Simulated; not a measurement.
# LiSe+ (triplet): PBE, BLYP, r2SCAN, B97M-V, PBE0, B3LYP, wB97M-V, B2PLYP over vertical gaps between states, def2-QZVPP

How well do these functionals follow the top wave-function level for LiSe+ (triplet) over vertical gaps between states?

Computed with an electronic-structure code, Gaussian basis. Level: def2-QZVPP, all electrons in the functionals, frozen cores in the correlation of double hybrids and RPA.

Plan: PBE, BLYP, r2SCAN, B97M-V, PBE0, B3LYP, wB97M-V, B2PLYP, at charge 1, triplet; charge 1, singlet; charge 1, quintet.

6 further runs of the same task are left out: 6 set aside as unsound or not needed.

### Step 1. The system

The geometry is a PBE0/def2-TZVP stationary point (not a proven minimum). No spin-orbit coupling is included. The filled d shell of Se may be among the frozen orbitals whatever the setting's name suggests; the logs give the count.

2 atoms, charge 1, spin multiplicity 3.

Atoms are counted from 1 here; the program's logs count them from 0.

Bond lengths: Se1–Li2 2.568 Å.

No dispersion term is added; B97M-V, wB97M-V hold VV10 nonlocal correlation. B3LYP takes the VWN-RPA correlation.

The geometry shown and the zero of energy belong to the point charge 1, triplet. The yardstick, RCCSD(T), and other wave-function levels (R restricted, U unrestricted, valence and pair active spaces) come from earlier runs.

### Step 2. PBE, charge 1, triplet

in.yaml

```yaml
crystal:
  periodic: [false, false, false]
  atoms:
    - {symbol: Se, position_ang: [0.000000, 0.000000, 0.000000]}
    - {symbol: Li, position_ang: [0.000000, 0.000000, 2.568200]}
basis:
  gaussian: {orbitals: "def2-QZVPP.json"}
total_charge: 1
magnetization: {spin_polarized: true, initial_magnetization: 2}
hamiltonian: {xc: {name: PBE}}
output: {orbitals: {seedname: orbitals}}
```

On the command line:

```
$ dft run in.yaml --threads 1 --pin off --events-out ev --progress --plain --max-ram 2393MiB
```

Log:

```text
Functional definition: PBE
  name "PBE"
  cite "Perdew, Burke & Ernzerhof, Phys. Rev. Lett. 77, 3865 (1996) doi:10.1103/PhysRevLett.77.3865"
  parent pbe
  parameter kappa = 0.804
  parameter beta = 0.06672455060314922
  exchange = pbe_x(kappa = kappa, mu = beta*pi^2/3)
  correlation = pbe_c(beta = beta)
663 factors; their error is unknown
mean field evaluation 1: about -65536.0450 eV, gradient 1.7e1 eV
mean field evaluation 2: about -65536.3226 eV, gradient 2.3e1 eV
mean field evaluation 4: about -65537.8259 eV, gradient 3.3e-1 eV
mean field evaluation 8: about -65537.8079 eV, gradient 1.6e-1 eV
mean field evaluation 16: about -65536.7989 eV, gradient 6.9e0 eV
mean field evaluation 32: about -65537.1282 eV, gradient 8.4e-1 eV
mean field -65537.80794093 eV, -2408.4700187075 hartree, gradient 3.6e-5 eV, S^2 2.003640; 5 other end points of the search recorded, 0 dependent functions left out
reference -65537.80797280 eV, -2408.4700198787 hartree; 19, 17 occupied and 105, 107 virtual orbitals, 663 factors
Total energy: -65537.80797280 eV, -2408.4700198787 hartree
```

It took 6.5 s on 1 thread of Arm Neoverse V2, shared host.

From the report: ⟨S²⟩ of the determinant 2.004 (pure triplet: 2.00).

### Step 3. PBE, charge 1, singlet

in.yaml: that of step 2 with these lines changed.

```diff
@@ -8,3 +8,3 @@
 total_charge: 1
-magnetization: {spin_polarized: true, initial_magnetization: 2}
+magnetization: {spin_polarized: true, initial_magnetization: 0}
 hamiltonian: {xc: {name: PBE}}
```

Launched as before.

Log, cut to the lines that bear on the results:

```text
Functional definition: PBE
  name "PBE"
  cite "Perdew, Burke & Ernzerhof, Phys. Rev. Lett. 77, 3865 (1996) doi:10.1103/PhysRevLett.77.3865"
  parent pbe
[...]
663 factors; their error is unknown
[...]
mean field -65537.42968439 eV, -2408.4561180359 hartree, gradient 2.6e-5 eV, S^2 1.005851; 13 other end points of the search recorded, 0 dependent functions left out
reference -65537.42971502 eV, -2408.4561191617 hartree; 18, 18 occupied and 106, 106 virtual orbitals, 663 factors
Total energy: -65537.42971502 eV, -2408.4561191617 hartree
```

Wall time 21 s (1 thread of Arm Neoverse V2, shared host).

From the report: ⟨S²⟩ of the determinant 1.006 (pure singlet: 0.00). The determinant is far from a pure spin state, so its energy mixes those of several spin states (harmless only where they are near-degenerate, as at dissociation).

From charge 1, triplet: +36.5 kJ/mol.

### Step 4. PBE, charge 1, quintet

in.yaml: that of step 3 with these lines changed.

```diff
@@ -8,3 +8,3 @@
 total_charge: 1
-magnetization: {spin_polarized: true, initial_magnetization: 0}
+magnetization: {spin_polarized: true, initial_magnetization: 4}
 hamiltonian: {xc: {name: PBE}}
```

The command is unchanged.

Log:

```text
Functional definition: PBE
  name "PBE"
  cite "Perdew, Burke & Ernzerhof, Phys. Rev. Lett. 77, 3865 (1996) doi:10.1103/PhysRevLett.77.3865"
  parent pbe
  parameter kappa = 0.804
  parameter beta = 0.06672455060314922
  exchange = pbe_x(kappa = kappa, mu = beta*pi^2/3)
  correlation = pbe_c(beta = beta)
663 factors; their error is unknown
mean field evaluation 1: about -65531.2244 eV, gradient 9.2e0 eV
mean field evaluation 2: about -65531.3869 eV, gradient 1.1e1 eV
mean field evaluation 4: about -65531.6575 eV, gradient 7.7e-2 eV
mean field evaluation 8: about -65531.6385 eV, gradient 9.9e-4 eV
mean field evaluation 16: about -65530.7349 eV, gradient 5.3e-2 eV
mean field -65531.63852766 eV, -2408.2432969517 hartree, gradient 4.1e-5 eV, S^2 6.000478; 3 other end points of the search recorded, 0 dependent functions left out
reference -65531.63857653 eV, -2408.2432987473 hartree; 20, 16 occupied and 104, 108 virtual orbitals, 663 factors
Total energy: -65531.63857653 eV, -2408.2432987473 hartree
```

It took 7.5 s on 1 thread of Arm Neoverse V2, shared host.

From the report: ⟨S²⟩ of the determinant 6.000 (pure quintet: 6.00).

From charge 1, triplet: +595.3 kJ/mol.

### Step 5. BLYP, charge 1, triplet

in.yaml: that of step 4 with these lines changed.

```diff
@@ -8,4 +8,3 @@
 total_charge: 1
-magnetization: {spin_polarized: true, initial_magnetization: 4}
-hamiltonian: {xc: {name: PBE}}
-output: {orbitals: {seedname: orbitals}}
+magnetization: {spin_polarized: true, initial_magnetization: 2}
+hamiltonian: {xc: {name: BLYP}}
```

Launched as before.

Log:

```text
Functional definition: BLYP
  name "BLYP"
  cite "Becke, Phys. Rev. A 38, 3098 (1988) doi:10.1103/PhysRevA.38.3098"
  cite "Lee, Yang & Parr, Phys. Rev. B 37, 785 (1988) doi:10.1103/PhysRevB.37.785"
  parameter beta = 0.0042
  parameter a = 0.04918
  parameter b = 0.132
  parameter c = 0.2533
  parameter d = 0.349
  exchange = b88_x(beta = beta)
  correlation = lyp_c(a = a, b = b, c = c, d = d)
663 factors; their error is unknown
mean field evaluation 1: about -65547.5041 eV, gradient 1.8e1 eV
mean field evaluation 2: about -65547.5155 eV, gradient 2.5e1 eV
mean field evaluation 4: about -65549.4397 eV, gradient 3.8e-1 eV
mean field evaluation 8: about -65549.4215 eV, gradient 1.6e-1 eV
mean field evaluation 16: about -65548.4545 eV, gradient 6.6e0 eV
mean field evaluation 32: about -65548.7510 eV, gradient 8.1e-1 eV
mean field -65549.42149388 eV, -2408.8968089065 hartree, gradient 3.0e-5 eV, S^2 2.002707; 5 other end points of the search recorded, 0 dependent functions left out
reference -65549.42173160 eV, -2408.8968176425 hartree; 19, 17 occupied and 105, 107 virtual orbitals, 663 factors
Total energy: -65549.42173160 eV, -2408.8968176425 hartree
```

Run time: 7.5 s. Hardware: 1 thread of Arm Neoverse V2, shared host.

From the report: ⟨S²⟩ of the determinant 2.003 (pure triplet: 2.00).

### Step 6. BLYP, charge 1, singlet

in.yaml: that of step 5 with these lines changed.

```diff
@@ -8,3 +8,3 @@
 total_charge: 1
-magnetization: {spin_polarized: true, initial_magnetization: 2}
+magnetization: {spin_polarized: true, initial_magnetization: 0}
 hamiltonian: {xc: {name: BLYP}}
```

The command is unchanged.

Log, cut to the lines that bear on the results:

```text
Functional definition: BLYP
  name "BLYP"
  cite "Becke, Phys. Rev. A 38, 3098 (1988) doi:10.1103/PhysRevA.38.3098"
  cite "Lee, Yang & Parr, Phys. Rev. B 37, 785 (1988) doi:10.1103/PhysRevB.37.785"
[...]
663 factors; their error is unknown
[...]
mean field -65549.12036786 eV, -2408.8857427293 hartree, gradient 1.0e-5 eV, S^2 1.004228; 13 other end points of the search recorded, 0 dependent functions left out
reference -65549.12060291 eV, -2408.8857513672 hartree; 18, 18 occupied and 106, 106 virtual orbitals, 663 factors
Total energy: -65549.12060291 eV, -2408.8857513672 hartree
```

Wall time 22 s (1 thread of Arm Neoverse V2, shared host).

From the report: ⟨S²⟩ of the determinant 1.004 (pure singlet: 0.00). The determinant is far from a pure spin state, so its energy mixes those of several spin states (harmless only where they are near-degenerate, as at dissociation).

From charge 1, triplet: +29.1 kJ/mol.

### Step 7. BLYP, charge 1, quintet

in.yaml: that of step 6 with these lines changed.

```diff
@@ -8,3 +8,3 @@
 total_charge: 1
-magnetization: {spin_polarized: true, initial_magnetization: 0}
+magnetization: {spin_polarized: true, initial_magnetization: 4}
 hamiltonian: {xc: {name: BLYP}}
```

Same command.

Log:

```text
Functional definition: BLYP
  name "BLYP"
  cite "Becke, Phys. Rev. A 38, 3098 (1988) doi:10.1103/PhysRevA.38.3098"
  cite "Lee, Yang & Parr, Phys. Rev. B 37, 785 (1988) doi:10.1103/PhysRevB.37.785"
  parameter beta = 0.0042
  parameter a = 0.04918
  parameter b = 0.132
  parameter c = 0.2533
  parameter d = 0.349
  exchange = b88_x(beta = beta)
  correlation = lyp_c(a = a, b = b, c = c, d = d)
663 factors; their error is unknown
mean field evaluation 1: about -65542.6598 eV, gradient 9.3e0 eV
mean field evaluation 2: about -65542.8287 eV, gradient 1.1e1 eV
mean field evaluation 4: about -65543.1204 eV, gradient 7.8e-2 eV
mean field evaluation 8: about -65543.1009 eV, gradient 2.4e-3 eV
mean field evaluation 16: about -65542.1941 eV, gradient 1.8e-2 eV
mean field evaluation 32: about -65542.1891 eV, gradient 2.3e-1 eV
mean field -65543.10089635 eV, -2408.6645312315 hartree, gradient 9.1e-6 eV, S^2 6.000394; 3 other end points of the search recorded, 0 dependent functions left out
reference -65543.10117541 eV, -2408.6645414868 hartree; 20, 16 occupied and 104, 108 virtual orbitals, 663 factors
Total energy: -65543.10117541 eV, -2408.6645414868 hartree
```

Run time: 9 s. Hardware: 1 thread of Arm Neoverse V2, shared host.

From the report: ⟨S²⟩ of the determinant 6.000 (pure quintet: 6.00).

From charge 1, triplet: +609.8 kJ/mol.

### Step 8. r2SCAN, charge 1, triplet

in.yaml: that of step 7 with these lines changed.

```diff
@@ -8,3 +8,3 @@
 total_charge: 1
-magnetization: {spin_polarized: true, initial_magnetization: 4}
-hamiltonian: {xc: {name: BLYP}}
+magnetization: {spin_polarized: true, initial_magnetization: 2}
+hamiltonian: {xc: {name: r2SCAN}}
```

Launched as before.

Log, cut to the lines that bear on the results:

```text
Functional definition: r2SCAN
  name "r2SCAN"
  cite "Furness, Kaplan, Ning, Perdew & Sun, J. Phys. Chem. Lett. 11, 8208 (2020) doi:10.1021/acs.jpclett.0c02405"
  cite "Furness, Kaplan, Ning, Perdew & Sun, J. Phys. Chem. Lett. 11, 9248 (2020) doi:10.1021/acs.jpclett.0c03077"
  parent r2scan
[...]
663 factors; their error is unknown
[...]
mean field -65547.85331158 eV, -2408.8391792699 hartree, gradient 4.0e-5 eV, S^2 2.006390; 5 other end points of the search recorded, 0 dependent functions left out
reference -65547.85332291 eV, -2408.8391796863 hartree; 19, 17 occupied and 105, 107 virtual orbitals, 663 factors
Total energy: -65547.85332291 eV, -2408.8391796863 hartree
```

Run time: 15 s. Hardware: 1 thread of Arm Neoverse V2, shared host.

From the report: ⟨S²⟩ of the determinant 2.006 (pure triplet: 2.00).

### Step 9. r2SCAN, charge 1, singlet

in.yaml: that of step 8 with these lines changed.

```diff
@@ -8,3 +8,3 @@
 total_charge: 1
-magnetization: {spin_polarized: true, initial_magnetization: 2}
+magnetization: {spin_polarized: true, initial_magnetization: 0}
 hamiltonian: {xc: {name: r2SCAN}}
```

The command is unchanged.

Log, cut to the lines that bear on the results:

```text
Functional definition: r2SCAN
  name "r2SCAN"
  cite "Furness, Kaplan, Ning, Perdew & Sun, J. Phys. Chem. Lett. 11, 8208 (2020) doi:10.1021/acs.jpclett.0c02405"
  cite "Furness, Kaplan, Ning, Perdew & Sun, J. Phys. Chem. Lett. 11, 9248 (2020) doi:10.1021/acs.jpclett.0c03077"
  parent r2scan
[...]
663 factors; their error is unknown
[...]
mean field -65547.49456587 eV, -2408.8259956080 hartree, gradient 8.7e-6 eV, S^2 1.012238; 9 other end points of the search recorded, 0 dependent functions left out
reference -65547.49457707 eV, -2408.8259960198 hartree; 18, 18 occupied and 106, 106 virtual orbitals, 663 factors
Total energy: -65547.49457707 eV, -2408.8259960198 hartree
```

Wall time 44 s (1 thread of Arm Neoverse V2, shared host); peak memory 0.27 GiB.

From the report: ⟨S²⟩ of the determinant 1.012 (pure singlet: 0.00). The determinant is far from a pure spin state, so its energy mixes those of several spin states (harmless only where they are near-degenerate, as at dissociation).

From charge 1, triplet: +34.6 kJ/mol.

### Step 10. r2SCAN, charge 1, quintet

in.yaml: that of step 9 with these lines changed.

```diff
@@ -8,3 +8,3 @@
 total_charge: 1
-magnetization: {spin_polarized: true, initial_magnetization: 0}
+magnetization: {spin_polarized: true, initial_magnetization: 4}
 hamiltonian: {xc: {name: r2SCAN}}
```

Launched as before.

Log, cut to the lines that bear on the results:

```text
Functional definition: r2SCAN
  name "r2SCAN"
  cite "Furness, Kaplan, Ning, Perdew & Sun, J. Phys. Chem. Lett. 11, 8208 (2020) doi:10.1021/acs.jpclett.0c02405"
  cite "Furness, Kaplan, Ning, Perdew & Sun, J. Phys. Chem. Lett. 11, 9248 (2020) doi:10.1021/acs.jpclett.0c03077"
  parent r2scan
[...]
663 factors; their error is unknown
[...]
mean field -65541.43232960 eV, -2408.6032125343 hartree, gradient 3.9e-5 eV, S^2 6.000633; 6 other end points of the search recorded, 0 dependent functions left out
reference -65541.43235009 eV, -2408.6032132875 hartree; 20, 16 occupied and 104, 108 virtual orbitals, 663 factors
Total energy: -65541.43235009 eV, -2408.6032132875 hartree
```

It took 20 s on 1 thread of Arm Neoverse V2, shared host.

From the report: ⟨S²⟩ of the determinant 6.001 (pure quintet: 6.00).

From charge 1, triplet: +619.5 kJ/mol.

### Step 11. B97M-V, charge 1, triplet

in.yaml: that of step 10 with these lines changed.

```diff
@@ -8,3 +8,3 @@
 total_charge: 1
-magnetization: {spin_polarized: true, initial_magnetization: 4}
-hamiltonian: {xc: {name: r2SCAN}}
+magnetization: {spin_polarized: true, initial_magnetization: 2}
+hamiltonian: {xc: {name: B97M-V}}
```

The command is unchanged.

Log, cut to the lines that bear on the results:

```text
Functional definition: B97M-V
  name "B97M-V"
  cite "Mardirossian & Head-Gordon, J. Chem. Phys. 142, 074111 (2015) doi:10.1063/1.4907719"
  cite "Becke, J. Chem. Phys. 107, 8554 (1997) doi:10.1063/1.475007"
  cite "Vydrov & Van Voorhis, J. Chem. Phys. 133, 244103 (2010) doi:10.1063/1.3521275"
  # Of w^i u^j: cxij and so on, Table III.
[...]
  gx(w, u) = cx00 + cx01*u + cx02*u^2 + (cx10 + cx11*u)*w
  gss(w, u) = css00 + css02*u^2 + css10*w + (css32*w^3 + css42*w^4)*u^2
  gos(w, u) = cos00 + cos01*u + cos03*u^3 + cos10*w + cos32*w^3*u^2
[...]
      + integral(e_c_pw_mod_opposite_spin*gos(b97_w_opposite, b97_u_opposite)) + vv10(b, c)
663 factors; their error is unknown
[...]
mean field -65537.02087284 eV, -2408.4410944886 hartree, gradient 2.5e-5 eV, S^2 2.005854; 5 other end points of the search recorded, 0 dependent functions left out
reference -65537.02091743 eV, -2408.4410961273 hartree; 19, 17 occupied and 105, 107 virtual orbitals, 663 factors
Total energy: -65537.02091743 eV, -2408.4410961273 hartree
```

Wall time 23 s (1 thread of Arm Neoverse V2, shared host); peak memory 0.29 GiB.

From the report: ⟨S²⟩ of the determinant 2.006 (pure triplet: 2.00).

### Step 12. B97M-V, charge 1, singlet

in.yaml: that of step 11 with these lines changed.

```diff
@@ -8,3 +8,3 @@
 total_charge: 1
-magnetization: {spin_polarized: true, initial_magnetization: 2}
+magnetization: {spin_polarized: true, initial_magnetization: 0}
 hamiltonian: {xc: {name: B97M-V}}
```

Launched as before.

Log, cut to the lines that bear on the results:

```text
Functional definition: B97M-V
  name "B97M-V"
  cite "Mardirossian & Head-Gordon, J. Chem. Phys. 142, 074111 (2015) doi:10.1063/1.4907719"
  cite "Becke, J. Chem. Phys. 107, 8554 (1997) doi:10.1063/1.475007"
  cite "Vydrov & Van Voorhis, J. Chem. Phys. 133, 244103 (2010) doi:10.1063/1.3521275"
  # Of w^i u^j: cxij and so on, Table III.
[...]
  gx(w, u) = cx00 + cx01*u + cx02*u^2 + (cx10 + cx11*u)*w
  gss(w, u) = css00 + css02*u^2 + css10*w + (css32*w^3 + css42*w^4)*u^2
  gos(w, u) = cos00 + cos01*u + cos03*u^3 + cos10*w + cos32*w^3*u^2
[...]
      + integral(e_c_pw_mod_opposite_spin*gos(b97_w_opposite, b97_u_opposite)) + vv10(b, c)
663 factors; their error is unknown
[...]
mean field -65536.60254735 eV, -2408.4257213104 hartree, gradient 4.0e-5 eV, S^2 1.008910; 9 other end points of the search recorded, 0 dependent functions left out
reference -65536.60259067 eV, -2408.4257229024 hartree; 18, 18 occupied and 106, 106 virtual orbitals, 663 factors
Total energy: -65536.60259067 eV, -2408.4257229024 hartree
```

Wall time 63 s (1 thread of Arm Neoverse V2, shared host); peak memory 0.34 GiB.

From the report: ⟨S²⟩ of the determinant 1.009 (pure singlet: 0.00). The determinant is far from a pure spin state, so its energy mixes those of several spin states (harmless only where they are near-degenerate, as at dissociation).

From charge 1, triplet: +40.4 kJ/mol.

### Step 13. B97M-V, charge 1, quintet

in.yaml: that of step 12 with these lines changed.

```diff
@@ -8,3 +8,3 @@
 total_charge: 1
-magnetization: {spin_polarized: true, initial_magnetization: 0}
+magnetization: {spin_polarized: true, initial_magnetization: 4}
 hamiltonian: {xc: {name: B97M-V}}
```

Same command.

Log, cut to the lines that bear on the results:

```text
Functional definition: B97M-V
  name "B97M-V"
  cite "Mardirossian & Head-Gordon, J. Chem. Phys. 142, 074111 (2015) doi:10.1063/1.4907719"
  cite "Becke, J. Chem. Phys. 107, 8554 (1997) doi:10.1063/1.475007"
  cite "Vydrov & Van Voorhis, J. Chem. Phys. 133, 244103 (2010) doi:10.1063/1.3521275"
  # Of w^i u^j: cxij and so on, Table III.
[...]
  gx(w, u) = cx00 + cx01*u + cx02*u^2 + (cx10 + cx11*u)*w
  gss(w, u) = css00 + css02*u^2 + css10*w + (css32*w^3 + css42*w^4)*u^2
  gos(w, u) = cos00 + cos01*u + cos03*u^3 + cos10*w + cos32*w^3*u^2
[...]
      + integral(e_c_pw_mod_opposite_spin*gos(b97_w_opposite, b97_u_opposite)) + vv10(b, c)
663 factors; their error is unknown
[...]
mean field -65530.71679956 eV, -2408.2094240687 hartree, gradient 2.2e-5 eV, S^2 6.001250; 0 other end points of the search recorded, 0 dependent functions left out
reference -65530.71687152 eV, -2408.2094267132 hartree; 20, 16 occupied and 104, 108 virtual orbitals, 663 factors
Total energy: -65530.71687152 eV, -2408.2094267132 hartree
```

Run time: 12 s. Hardware: 1 thread of Arm Neoverse V2, shared host; peak memory 0.27 GiB.

From the report: ⟨S²⟩ of the determinant 6.001 (pure quintet: 6.00).

From charge 1, triplet: +608.2 kJ/mol.

### Step 14. PBE0, charge 1, triplet

in.yaml: that of step 13 with these lines changed.

```diff
@@ -8,3 +8,4 @@
 total_charge: 1
-magnetization: {spin_polarized: true, initial_magnetization: 4}
-hamiltonian: {xc: {name: B97M-V}}
+magnetization: {spin_polarized: true, initial_magnetization: 2}
+hamiltonian: {xc: {name: PBE0}}
+output: {orbitals: {seedname: orbitals}}
```

The command is unchanged.

Log:

```text
Functional definition: PBE0
  name "PBE0"
  cite "Adamo & Barone, J. Chem. Phys. 110, 6158 (1999) doi:10.1063/1.478522"
  cite "Perdew, Burke & Ernzerhof, Phys. Rev. Lett. 77, 3865 (1996) doi:10.1103/PhysRevLett.77.3865"
  parent pbe
  parameter a = 0.25
  parameter kappa = 0.804
  parameter beta = 0.06672455060314922
  exchange = (1 - a)*pbe_x(kappa = kappa, mu = beta*pi^2/3) + a*exact_x
  correlation = pbe_c(beta = beta)
725 factors; their error is unknown
mean field evaluation 1: about -65538.6285 eV, gradient 1.6e1 eV
mean field evaluation 2: about -65539.3449 eV, gradient 1.7e1 eV
mean field evaluation 4: about -65539.8633 eV, gradient 2.1e-1 eV
mean field evaluation 8: about -65540.0527 eV, gradient 7.8e-3 eV
mean field evaluation 16: about -65539.5496 eV, gradient 4.8e0 eV
mean field -65540.05271368 eV, -2408.5525125846 hartree, gradient 2.6e-5 eV, S^2 2.004806; 1 other end points of the search recorded, 0 dependent functions left out
reference -65540.05273702 eV, -2408.5525134422 hartree; 19, 17 occupied and 105, 107 virtual orbitals, 725 factors
Total energy: -65540.05273702 eV, -2408.5525134422 hartree
```

Wall time 3.8 s (1 thread of Arm Neoverse V2, shared host).

From the report: ⟨S²⟩ of the determinant 2.005 (pure triplet: 2.00).

### Step 15. PBE0, charge 1, singlet

in.yaml: that of step 14 with these lines changed.

```diff
@@ -8,3 +8,3 @@
 total_charge: 1
-magnetization: {spin_polarized: true, initial_magnetization: 2}
+magnetization: {spin_polarized: true, initial_magnetization: 0}
 hamiltonian: {xc: {name: PBE0}}
```

Launched as before.

Log:

```text
Functional definition: PBE0
  name "PBE0"
  cite "Adamo & Barone, J. Chem. Phys. 110, 6158 (1999) doi:10.1063/1.478522"
  cite "Perdew, Burke & Ernzerhof, Phys. Rev. Lett. 77, 3865 (1996) doi:10.1103/PhysRevLett.77.3865"
  parent pbe
  parameter a = 0.25
  parameter kappa = 0.804
  parameter beta = 0.06672455060314922
  exchange = (1 - a)*pbe_x(kappa = kappa, mu = beta*pi^2/3) + a*exact_x
  correlation = pbe_c(beta = beta)
725 factors; their error is unknown
mean field evaluation 1: about -65536.8792 eV, gradient 1.6e1 eV
mean field evaluation 2: about -65537.5955 eV, gradient 1.8e1 eV
mean field evaluation 4: about -65538.1867 eV, gradient 1.7e-1 eV
mean field evaluation 8: about -65538.3756 eV, gradient 1.8e-1 eV
mean field evaluation 16: about -65538.5894 eV, gradient 1.5e0 eV
mean field evaluation 32: about -65539.3638 eV, gradient 4.8e0 eV
mean field -65539.65775951 eV, -2408.5379982862 hartree, gradient 1.2e-5 eV, S^2 1.008945; 6 other end points of the search recorded, 0 dependent functions left out
reference -65539.65778198 eV, -2408.5379991121 hartree; 18, 18 occupied and 106, 106 virtual orbitals, 725 factors
Total energy: -65539.65778198 eV, -2408.5379991121 hartree
```

Wall time 11 s (1 thread of Arm Neoverse V2, shared host).

From the report: ⟨S²⟩ of the determinant 1.009 (pure singlet: 0.00). The determinant is far from a pure spin state, so its energy mixes those of several spin states (harmless only where they are near-degenerate, as at dissociation).

From charge 1, triplet: +38.1 kJ/mol.

[end of part 1 of 2]
